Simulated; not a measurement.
**SnSeS: what changed settings do**

Aim: change settings of a sound input for SnSeS at random, sound and unsound, see how each run ends, and step back from each failure until it runs.

Method: DFT PBE, scalar-relativistic, plane waves, PAW for the reference; the trials change it, as their inputs show.

1 further run of the same task is left out (it didn't finish).

**1. Starting point**

It takes space group P3m1 (No. 156, trigonal). The conventional cell has a = 3.760 Å, b = 3.760 Å, c = 6.364 Å, α = 90.00°, β = 90.00°, γ = 120.00°. Sn (site symmetry 3m) is surrounded by 3 S at 2.61 Å and 3 Se at 2.69 Å. Se (site symmetry 3m) is surrounded by 3 Sn at 2.69 Å. Around S (site symmetry 3m) lie 3 Sn at 2.61 Å.

Coordinates:

```
Sn Se S
1.0
     3.76020    0.00000    0.00000
    -1.88010    3.25643    0.00000
     0.00000    0.00000    6.36403
Sn Se S
1 1 1
Cartesian
  0.0000 2.1710 0.0487
  0.0000 0.0000 4.8221
  1.8801 1.0855 1.4933
```

The structure comes from the Materials Project (structure only); it is used as listed.

**2. The reference run**

input.yaml reads:

```yaml
crystal:
  lattice:
    - [3.76020271, 0.0, 0.0]
    - [-1.880101355, 3.2564310702, 0.0]
    - [0.0, 0.0, 6.36402501]
  atoms:
    - { symbol: Sn, position: [0.33333333, 0.66666667, 0.00764606] }
    - { symbol: Se, position: [0.0, 0.0, 0.7577104] }
    - { symbol: S, position: [0.66666667, 0.33333333, 0.23464454] }
basis:
  ecutwfc: 420
kpoints:
  mp_grid: { grid: [6, 6, 2] }
hamiltonian:
  xc: pbe
scf:
  occupations: { method: gaussian, width: 0.1 }
output:
  forces: true
  stress: true
  eigenvalues: true
```

Started as:

```console
> dft run input.yaml --threads 1 --pin off --max-ram 1331MiB --backend cpu --events-out ev --progress --plain --runs-dir out
```

The program printed:

```text
Warning: RAYON_NUM_THREADS=1 ignored (pool sized by the plan → 1); use --threads N
Engine: dft, x86_64-unknown-linux-gnu
Pseudopotentials: kind: paw
Pseudopotential: Sn, paw, valence charge 14, recommended cutoff 420 eV (normal), Sn.paw
Pseudopotential: Se, paw, valence charge 16, recommended cutoff 420 eV (normal), Se.paw
Pseudopotential: S, paw, valence charge 6, recommended cutoff 420 eV (normal), S.paw
Functional definition: PBE
  parameter kappa = 0.804
  parameter beta = 0.06672455060314922
  exchange = pbe_x(kappa = kappa, mu = beta*pi^2/3)
  correlation = pbe_c(beta = beta)
Crystal: 3 atoms, lattice volume = 77.926 Å³
Basis set: ecut = 420 eV, 1533 PW (Γ), exchange–correlation on 54×54×90 points (8 copies of the dense FFT grid, shifted against one another)
Bands: 22, of which v1, the nominal top of the filled ones, is band 18 counted from 1 (17 counted from 0)
Symmetry: 6 space group operations
Space group: P3m1 (ITA 156), of the structure as read, at distance tolerance 4.3e-5 Å
k-points: 14 of 72 (time reversal used)
Non-local potential: Sn, projectors of the file, l = 0: 2, l = 1: 2, l = 2: 2, l = 3: 2
Non-local potential: Se, projectors of the file, l = 0: 2, l = 1: 2, l = 2: 3, l = 3: 1
Non-local potential: S, projectors of the file, l = 0: 2, l = 1: 2, l = 2: 2
PAW form: soft (Blöchl's): semilocal exchange-correlation on the pseudo side does not see the compensation charge
PAW one-centre angular grid: Sn, 590 points (default); XC on 64 Gauss nodes
PAW one-centre angular grid: Se, 590 points (default); XC on 64 Gauss nodes
PAW one-centre angular grid: S, 110 points (default); XC on 64 Gauss nodes
Initial density: superposition of atomic densities (neutral atoms: chi_scale 0, normalization atom), corrected by the library's trained network
Initial wavefunctions: pseudopotential atomic-orbital guess
Functional: x = pbe(κ = 0.804, μ = 0.2195149727645171), c = pbe(β = 0.06672455060314922)
SCF iter   1: F=—  HF=-12396.375564 eV  |F-HF|=—  |Δ(HF+E_count)|=         —  Δρ=1.60e-3  dr2=4.56e-3  ethr=1.77e-3  ⟨swp⟩=5.7  Hψ=1447  notcnv=0
preconditioner: auto → Resta (q_TF=auto, 2.399 Å⁻¹)  ε∞=2.9  [insulator: Δε(μ)=1.030 eV  Ē_g=15.745 eV  σ=0.100 eV  W_gap=1.00  n_scr=22 (ndim 8)  ℏωp=21.4 eV  f_vac=0.101  D(μ)=0.00/eV (n_scr^D=0)  ε∞_Penn≈2.9]
SCF iter   2: F=—  HF=-12396.374036 eV  |F-HF|=—  |Δ(HF+E_count)|=   1.53e-3  Δρ=6.84e-4  dr2=2.19e-4  ethr=1.27e-5  ⟨swp⟩=2.7  Hψ=629  notcnv=0
SCF iter   3: F=—  HF=-12396.374116 eV  |F-HF|=—  |Δ(HF+E_count)|=   7.97e-5  Δρ=3.75e-4  dr2=6.24e-5  ethr=6.09e-7  ⟨swp⟩=2.0  Hψ=560  notcnv=0
SCF iter   4: F=—  HF=-12396.374110 eV  |F-HF|=—  |Δ(HF+E_count)|=   5.94e-6  Δρ=1.01e-4  dr2=4.89e-6  ethr=1.73e-7  ⟨swp⟩=2.0  Hψ=398  notcnv=0
SCF iter   5: F=—  HF=-12396.374115 eV  |F-HF|=—  |Δ(HF+E_count)|=   5.77e-6  Δρ=1.82e-5  dr2=3.31e-7  ethr=1.36e-8  ⟨swp⟩=2.0  Hψ=419  notcnv=0
SCF iter   6: F=-12396.374116 eV  HF=-12396.374116 eV  |F-HF|=7.41e-8  |Δ(HF+E_count)|=   4.44e-7  Δρ=7.18e-6  dr2=5.66e-8  ethr=2.78e-10  ⟨swp⟩=5.9  Hψ=1328  notcnv=0
SCF 1 converged in 6 iterations: F = -12396.374116 eV  dr2 = 5.66e-8
SCF converged after 6 iterations
Free energy (F): -12396.374116 eV
Harris-Foulkes:  -12396.374116 eV  (|F-HF|=7.41e-8)
Internal energy: -12396.374116 eV  (E = F + TS)
E sigma→0 (E₀):  -12396.374116 eV
Fermi energy:    6.932642 eV
--- Per-component energies (eV) ---
  E_band       = -524.660220
  E_kinetic    = 412.409708
  E_local      = -4404.513966  (includes V_loc(G=0)·N_el)
  E_nonlocal   = -597.850336
  E_hartree    = 2247.424715
  E_xc         = -582.072787
  E_vxc        = -279.757469  (∫ρ·V_xc dr)
  E_paw        = -6653.427951  (= ΣΔE_a)
  E_vpaw       = -149.799853  (= ΣTr[D̂ρ^β])
  E_aug_tail   = -0.000601  (compensation charges beyond the density's cutoff)
  E_ewald      = -2818.342898
  E_smearing   = -0.000000  (= −TS)
  E_closure    = -0.000000  (closes the sum)
  Σ components = -12396.374116   (vs F -12396.374116, Δ=0.00e0)
--- Forces (eV/Å), atoms counted from 1 ---
  atom   1  Sn     0.00000000    -0.00000000     0.02348734
  atom   2  Se     0.00000000    -0.00000000    -0.25683969
  atom   3  S     -0.00000000     0.00000000     0.23339295
  max |Σ_I F_I| component: 4.06e-5 eV/Å
--- Stress (GPa, compression-positive) ---
        1.954098       0.000000       0.000000
        0.000000       1.954098       0.000000
        0.000000       0.000000       2.031348
  P = ⅓ Tr σ = 1.9798 GPa (19.798 kbar)
--- Band table (eV; the first three rows and the last of 14) ---
  k-point 0: bands = ["-40.1040", "-40.1040", "-40.0823", "-40.0823", "-40.0735", "-14.6822", "-14.6822", "-14.6482", "-14.6295", "-14.6295", "-7.2392", "-5.5385", "0.7665", "5.5013", "5.5013", "6.1192", "6.3926", "6.3926", "7.7953", "9.7481", "11.3441", "11.3441"]
  k-point 1: bands = ["-40.1040", "-40.1040", "-40.0823", "-40.0823", "-40.0735", "-14.6822", "-14.6822", "-14.6481", "-14.6295", "-14.6295", "-7.1449", "-5.7327", "1.3876", "4.6779", "5.4869", "5.4869", "6.4369", "6.4369", "8.7967", "9.7712", "11.1936", "11.1936"]
  k-point 2: bands = ["-40.1040", "-40.1038", "-40.0824", "-40.0823", "-40.0734", "-14.6957", "-14.6715", "-14.6411", "-14.6346", "-14.6277", "-6.9592", "-5.3574", "0.7458", "3.9197", "4.9532", "5.0784", "6.1378", "6.3976", "8.7932", "10.4402", "11.5271", "11.8482"]
  k-point 13: bands = ["-40.1036", "-40.1036", "-40.0825", "-40.0824", "-40.0731", "-14.7019", "-14.7001", "-14.6282", "-14.6274", "-14.6107", "-5.1142", "-5.0667", "-0.7312", "2.4113", "2.6187", "2.9773", "5.8193", "5.9801", "8.8917", "11.4626", "11.5289", "13.0395"]
```

Wall time 9.9 s (1 thread of an x86-64 CPU, shared host); peak memory 0.36 GiB.

Read-out: -4132.1247 eV/atom at zero smearing, pressure 1.98 GPa, largest force 0.257 eV/Å and a gap of 1.00 eV on the mesh.

These settings were drawn at random to show what each does; none of the numbers is a converged property of the crystal. Energies are extrapolated to zero smearing. Many trials also carry a cap on SCF cycles, which stays when other changes are undone.

**3. Trial 1**

input.yaml reads:

```yaml
crystal:
  lattice:
    - [3.76020271, 0.0, 0.0]
    - [-1.880101355, 3.2564310702, 0.0]
    - [0.0, 0.0, 6.36402501]
  atoms:
    - { symbol: Sn, position: [0.3333333333, 0.6666666667, 0.00764606] }
    - { symbol: Se, position: [0.0, 0.0, 0.7577104] }
    - { symbol: S, position: [0.6666666667, 0.3333333333, 0.23464454] }
basis:
  ecutwfc: 420
kpoints:
  mp_grid: { kspacing: 0.56 }
hamiltonian:
  xc: pbe
scf:
  occupations: { method: gaussian, width: 0.1 }
  max_iter: 300
output:
  forces: true
  stress: true
  eigenvalues: true
magnetization:
  spin_polarized: true
  initial_magnetization: 0.0
```

Started as:

```console
> dft run input.yaml --threads 1 --pin off --max-ram 1331MiB --backend cpu --events-out ev --progress --plain --runs-dir out
```

The program printed, cut to the lines that bear on the results:

```text
Warning: RAYON_NUM_THREADS=1 ignored (pool sized by the plan → 1); use --threads N
[...]
Pseudopotentials: kind: paw
Pseudopotential: Sn, paw, valence charge 14, recommended cutoff 420 eV (normal), Sn.paw
Pseudopotential: Se, paw, valence charge 16, recommended cutoff 420 eV (normal), Se.paw
Pseudopotential: S, paw, valence charge 6, recommended cutoff 420 eV (normal), S.paw
Functional definition: PBE
[...]
Crystal: 3 atoms, lattice volume = 77.926 Å³
[...]
Fermi energy:    6.948427 eV
[...]
--- Forces (eV/Å), atoms counted from 1 ---
  atom   1  Sn    -0.00000000    -0.00000000     0.01263822
  atom   2  Se     0.00000000    -0.00000000    -0.21512257
  atom   3  S      0.00000000     0.00000000     0.20245506
[...]
--- Stress (GPa, compression-positive) ---
        2.559631       0.000000       0.000000
        0.000000       2.559631       0.000000
        0.000000       0.000000       1.711249
  P = ⅓ Tr σ = 2.2768 GPa (22.768 kbar)
--- Band table (eV; the first three rows and the last of 16) ---
[... band rows left out ...]
[...]
```

It took 8.2 s on 1 thread of an x86-64 CPU, shared host; peak memory 0.35 GiB.

The run converges in 9 SCF iterations on 8 irreducible k-points: energy 26.9 meV per atom above the reference, pressure 2.28 GPa, largest force 0.215 eV/Å, gap between the k-points 0.99 eV, cell moment 0.00 μB. It warns that no starting moments were given.

**4. Trial 2**

input.yaml reads:

```yaml
crystal:
  lattice:
    - [3.76020271, 0.0, 0.0]
    - [-1.880101355, 3.2564310702, 0.0]
    - [0.0, 0.0, 6.36402501]
  atoms:
    - { symbol: Sn, position: [0.3333333333, 0.6666666667, 0.00764606] }
    - { symbol: Se, position: [0.0, 0.0, 0.7577104] }
    - { symbol: S, position: [0.6666666667, 0.3333333333, 0.23464454] }
basis:
  ecutwfc: 420
kpoints:
  mp_grid: { grid: [6, 6, 2] }
hamiltonian:
  xc: pbe
scf:
  occupations: { method: methfessel_paxton, width: 0.34 }
  convergence: { dr2_threshold: -1.0e-06 }
  max_iter: 81
output:
  forces: true
  stress: true
  eigenvalues: true
```

Started as:

```console
> dft run input.yaml --threads 1 --pin off --max-ram 1331MiB --backend cpu --events-out ev --progress --plain --runs-dir out
```

The program printed:

```text
Error: invalid value for `scf.convergence.dr2_threshold`: must be finite and > 0; got -0.000001 eV
```

It took 0.12 s on 1 thread, shared host; peak memory 0.05 GiB.

The program refuses the input.

**5. Trial 2, with the SCF limits set back**

Changes to input.yaml since step 4:

```diff
@@ -17,3 +17,2 @@
   occupations: { method: methfessel_paxton, width: 0.34 }
-  convergence: { dr2_threshold: -1.0e-06 }
   max_iter: 81
```

Started as:

```console
> dft run input.yaml --threads 1 --pin off --max-ram 1331MiB --backend cpu --events-out ev --progress --plain --runs-dir out
```

The program printed, cut to the lines that bear on the results:

```text
[...]
SCF converged after 6 iterations
Stability not checked: this state was not tested for a lower state beside it, because cold or Methfessel-Paxton smearing, or corrected tetrahedra, fill the levels in a way that the test cannot read (fill_not_monotonic; see scf.lower_state_search)
Free energy (F): -12396.372913 eV
[...]
E sigma→0 (E₀):  -12396.374482 eV
Entropy (-TS):   0.006273 eV (2.091 meV/atom)
[...]
  atom   1  Sn     0.00000000    -0.00000000     0.01144826
  atom   2  Se     0.00000000    -0.00000000    -0.24386031
  atom   3  S      0.00000000     0.00000000     0.23245298
[...]
--- Stress (GPa, compression-positive) ---
        1.953765       0.000000       0.000000
        0.000000       1.953765       0.000000
       -0.000000       0.000000       1.978608
  P = ⅓ Tr σ = 1.9620 GPa (19.620 kbar)
--- Band table (eV; the first three rows and the last of 14) ---
[... band rows left out ...]
[...]
```

It took 8 s on 1 thread of an x86-64 CPU, shared host; peak memory 0.36 GiB.

The run converges in 6 SCF iterations on 14 irreducible k-points: energy 0.12 meV per atom below the reference, pressure 1.96 GPa, largest force 0.244 eV/Å, gap between the k-points 0.99 eV.

**6. Trial 3**

input.yaml reads:

```yaml
crystal:
  lattice:
    - [3.76020271, 0.0, 0.0]
    - [-1.880101355, 3.2564310702, 0.0]
    - [0.0, 0.0, 6.36402501]
  atoms:
    - { symbol: Sn, position: [0.3333333333, 0.6666666667, 0.00764606] }
    - { symbol: Se, position: [0.0, 0.0, 0.7577104] }
    - { symbol: S, position: [0.6666666667, 0.3333333333, 0.23464454] }
basis:
  ecutwfc: 420
kpoints:
  mp_grid: { grid: [3, 3, 1], shift: [0.25, 0.25, 0.25] }
hamiltonian:
  xc: pbe
scf:
  occupations: { method: gaussian, width: 0.1 }
output:
  forces: true
  stress: true
  eigenvalues: true
```

Started as:

```console
> dft run input.yaml --threads 1 --pin off --max-ram 1331MiB --backend cpu --events-out ev --progress --plain --runs-dir out
```

The program printed, cut to the lines that bear on the results:

```text
Warning: crystal.symmetry: narrowed to the stabiliser of the k-point mesh — unitary ops 6 → 1; excluded 5 operations that carry the 3×3×1 mesh (shift [0.25, 0.25, 0.25]) neither onto itself nor onto its reverse (the run samples exactly the mesh kpoints.mp_grid names, as under [...]
Warning: RAYON_NUM_THREADS=1 ignored (pool sized by the plan → 1); use --threads N
[...]
Pseudopotentials: kind: paw
Pseudopotential: Sn, paw, valence charge 14, recommended cutoff 420 eV (normal), Sn.paw
Pseudopotential: Se, paw, valence charge 16, recommended cutoff 420 eV (normal), Se.paw
[...]
SCF converged after 7 iterations
Free energy (F): -12396.493210 eV
[...]
E sigma→0 (E₀):  -12396.493210 eV
Fermi energy:    6.989423 eV
[...]
--- Forces (eV/Å), atoms counted from 1 ---
  atom   1  Sn    -0.00288657     0.00053647     0.03568479
  atom   2  Se    -0.04810579     0.00037111    -0.31473835
  atom   3  S      0.05099092    -0.00090736     0.27907462
[...]
--- Stress (GPa, compression-positive) ---
        1.660757      -0.938547       0.260537
       -0.938547       0.499219      -0.040698
        0.260537      -0.040698       2.634529
  P = ⅓ Tr σ = 1.5982 GPa (15.982 kbar)
--- Band table (eV; the first three rows and the last of 9) ---
[... band rows left out ...]
[...]
```

Run time: 7.7 s. Hardware: 1 thread of an x86-64 CPU, shared host; peak memory 0.34 GiB.

The run converges in 7 SCF iterations on 9 irreducible k-points: energy 39.7 meV per atom below the reference, pressure 1.60 GPa, largest force 0.318 eV/Å, gap between the k-points 1.47 eV. It warns that the mesh lowers the symmetry.

**7. Trial 4**

input.yaml reads:

```yaml
crystal:
  lattice:
    - [3.76020271, 0.0, 0.0]
    - [-1.880101355, 3.2564310702, 0.0]
    - [0.0, 0.0, 6.36402501]
  atoms:
    - { symbol: Sn, position: [0.3333333333, 0.6666666667, 0.00764606] }
    - { symbol: Se, position: [0.0, 0.0, 0.7577104] }
    - { symbol: S, position: [0.6666666667, 0.3333333333, 0.23464454] }
basis:
  ecutwfc: 420
kpoints:
  mp_grid: { grid: [6, 6, 2] }
hamiltonian:
  xc: pbe
scf:
  occupations: { method: fixed }
output:
  forces: true
  stress: true
  eigenvalues: true
```

Started as:

```console
> dft run input.yaml --threads 1 --pin off --max-ram 1331MiB --backend cpu --events-out ev --progress --plain --runs-dir out
```

The program printed:

```text
Warning: RAYON_NUM_THREADS=1 ignored (pool sized by the plan → 1); use --threads N
Engine: dft, x86_64-unknown-linux-gnu
Pseudopotentials: kind: paw
Pseudopotential: Sn, paw, valence charge 14, recommended cutoff 420 eV (normal), Sn.paw
Pseudopotential: Se, paw, valence charge 16, recommended cutoff 420 eV (normal), Se.paw
Pseudopotential: S, paw, valence charge 6, recommended cutoff 420 eV (normal), S.paw
Functional definition: PBE
  parameter kappa = 0.804
  parameter beta = 0.06672455060314922
  exchange = pbe_x(kappa = kappa, mu = beta*pi^2/3)
  correlation = pbe_c(beta = beta)
Crystal: 3 atoms, lattice volume = 77.926 Å³
Basis set: ecut = 420 eV, 1533 PW (Γ), exchange–correlation on 54×54×90 points (8 copies of the dense FFT grid, shifted against one another)
Bands: 22, of which v1, the nominal top of the filled ones, is band 18 counted from 1 (17 counted from 0)
Symmetry: 6 space group operations
Space group: P3m1 (ITA 156), of the structure as read, at distance tolerance 4.3e-5 Å
k-points: 14 of 72 (time reversal used)
Non-local potential: Sn, projectors of the file, l = 0: 2, l = 1: 2, l = 2: 2, l = 3: 2
Non-local potential: Se, projectors of the file, l = 0: 2, l = 1: 2, l = 2: 3, l = 3: 1
Non-local potential: S, projectors of the file, l = 0: 2, l = 1: 2, l = 2: 2
PAW form: soft (Blöchl's): semilocal exchange-correlation on the pseudo side does not see the compensation charge
PAW one-centre angular grid: Sn, 590 points (default); XC on 64 Gauss nodes
PAW one-centre angular grid: Se, 590 points (default); XC on 64 Gauss nodes
PAW one-centre angular grid: S, 110 points (default); XC on 64 Gauss nodes
Initial density: superposition of atomic densities (neutral atoms: chi_scale 0, normalization atom), corrected by the library's trained network
Initial wavefunctions: pseudopotential atomic-orbital guess
Functional: x = pbe(κ = 0.804, μ = 0.2195149727645171), c = pbe(β = 0.06672455060314922)
SCF iter   1: F=—  HF=-12396.375558 eV  |F-HF|=—  |Δ(HF+E_count)|=         —  Δρ=1.60e-3  dr2=4.57e-3  ethr=1.77e-3  ⟨swp⟩=5.0  Hψ=1260  notcnv=0  defer=25
preconditioner: auto → Resta (q_TF=auto, 2.399 Å⁻¹)  ε∞=2.9  [insulator: Δε(μ)=1.030 eV  Ē_g=15.745 eV  n_scr=22 (ndim 8)  ℏωp=21.4 eV  f_vac=0.101  ε∞_Penn≈2.9]
SCF iter   2: F=—  HF=-12396.374036 eV  |F-HF|=—  |Δ(HF+E_count)|=   1.52e-3  Δρ=6.85e-4  dr2=2.20e-4  ethr=1.27e-5  ⟨swp⟩=2.9  Hψ=648  notcnv=0  defer=28
SCF iter   3: F=—  HF=-12396.374117 eV  |F-HF|=—  |Δ(HF+E_count)|=   8.12e-5  Δρ=3.76e-4  dr2=6.27e-5  ethr=6.10e-7  ⟨swp⟩=2.0  Hψ=585  notcnv=0  defer=28
SCF iter   4: F=—  HF=-12396.374110 eV  |F-HF|=—  |Δ(HF+E_count)|=   7.18e-6  Δρ=1.01e-4  dr2=4.89e-6  ethr=1.74e-7  ⟨swp⟩=2.0  Hψ=408  notcnv=0  defer=20
SCF iter   5: F=—  HF=-12396.374115 eV  |F-HF|=—  |Δ(HF+E_count)|=   5.75e-6  Δρ=1.83e-5  dr2=3.30e-7  ethr=1.36e-8  ⟨swp⟩=2.0  Hψ=419  notcnv=0  defer=26
SCF iter   6: F=-12396.374116 eV  HF=-12396.374116 eV  |F-HF|=7.40e-8  |Δ(HF+E_count)|=   4.46e-7  Δρ=7.17e-6  dr2=5.65e-8  ethr=2.78e-10  ⟨swp⟩=8.1  Hψ=1557  notcnv=0
SCF 1 converged in 6 iterations: F = -12396.374116 eV  dr2 = 5.65e-8
SCF converged after 6 iterations
Free energy (F): -12396.374116 eV
Harris-Foulkes:  -12396.374116 eV  (|F-HF|=7.40e-8)
Internal energy: -12396.374116 eV  (E = F + TS)
E sigma→0 (E₀):  -12396.374116 eV
Fermi energy:    6.436854 eV
--- Per-component energies (eV) ---
  E_band       = -524.660229
  E_kinetic    = 412.409707
  E_local      = -4404.513972  (includes V_loc(G=0)·N_el)
  E_nonlocal   = -597.850336
  E_hartree    = 2247.424721
  E_xc         = -582.072786
  E_vxc        = -279.757469  (∫ρ·V_xc dr)
  E_paw        = -6653.427951  (= ΣΔE_a)
  E_vpaw       = -149.799856  (= ΣTr[D̂ρ^β])
  E_aug_tail   = -0.000601  (compensation charges beyond the density's cutoff)
  E_ewald      = -2818.342898
  E_smearing   = -0.000000  (= −TS)
  E_closure    = 0.000000  (closes the sum)
  Σ components = -12396.374116   (vs F -12396.374116, Δ=0.00e0)
--- Forces (eV/Å), atoms counted from 1 ---
  atom   1  Sn     0.00000000    -0.00000000     0.02348752
  atom   2  Se     0.00000000    -0.00000000    -0.25683980
  atom   3  S      0.00000000     0.00000000     0.23339281
  max |Σ_I F_I| component: 4.05e-5 eV/Å
--- Stress (GPa, compression-positive) ---
        1.954098       0.000000       0.000000
        0.000000       1.954098       0.000000
       -0.000000       0.000000       2.031348
  P = ⅓ Tr σ = 1.9798 GPa (19.798 kbar)
--- Band table (eV; the first three rows and the last of 14) ---
  k-point 0: bands = ["-40.1040", "-40.1040", "-40.0823", "-40.0823", "-40.0735", "-14.6822", "-14.6822", "-14.6482", "-14.6295", "-14.6295", "-7.2392", "-5.5385", "0.7665", "5.5013", "5.5013", "6.1192", "6.3926", "6.3926", "7.7953", "9.7481", "11.3441", "11.3441"]
  k-point 1: bands = ["-40.1040", "-40.1040", "-40.0823", "-40.0823", "-40.0735", "-14.6822", "-14.6822", "-14.6481", "-14.6295", "-14.6295", "-7.1449", "-5.7327", "1.3876", "4.6779", "5.4869", "5.4869", "6.4369", "6.4369", "8.7967", "9.7712", "11.1936", "11.1936"]
  k-point 2: bands = ["-40.1040", "-40.1038", "-40.0824", "-40.0823", "-40.0734", "-14.6957", "-14.6715", "-14.6411", "-14.6346", "-14.6277", "-6.9592", "-5.3574", "0.7458", "3.9197", "4.9532", "5.0784", "6.1378", "6.3976", "8.7932", "10.4402", "11.5271", "11.8482"]
  k-point 13: bands = ["-40.1036", "-40.1036", "-40.0825", "-40.0824", "-40.0731", "-14.7019", "-14.7001", "-14.6282", "-14.6274", "-14.6107", "-5.1142", "-5.0667", "-0.7312", "2.4113", "2.6187", "2.9773", "5.8193", "5.9801", "8.8917", "11.4626", "11.5289", "13.0395"]
```

It took 10 s on 1 thread of an x86-64 CPU, shared host; peak memory 0.36 GiB.

The run converges in 6 SCF iterations on 14 irreducible k-points: the reference's energy to 0.01 meV per atom, pressure 1.98 GPa, largest force 0.257 eV/Å, gap between the k-points 1.00 eV.

(Part 1 of 2 ends here.)
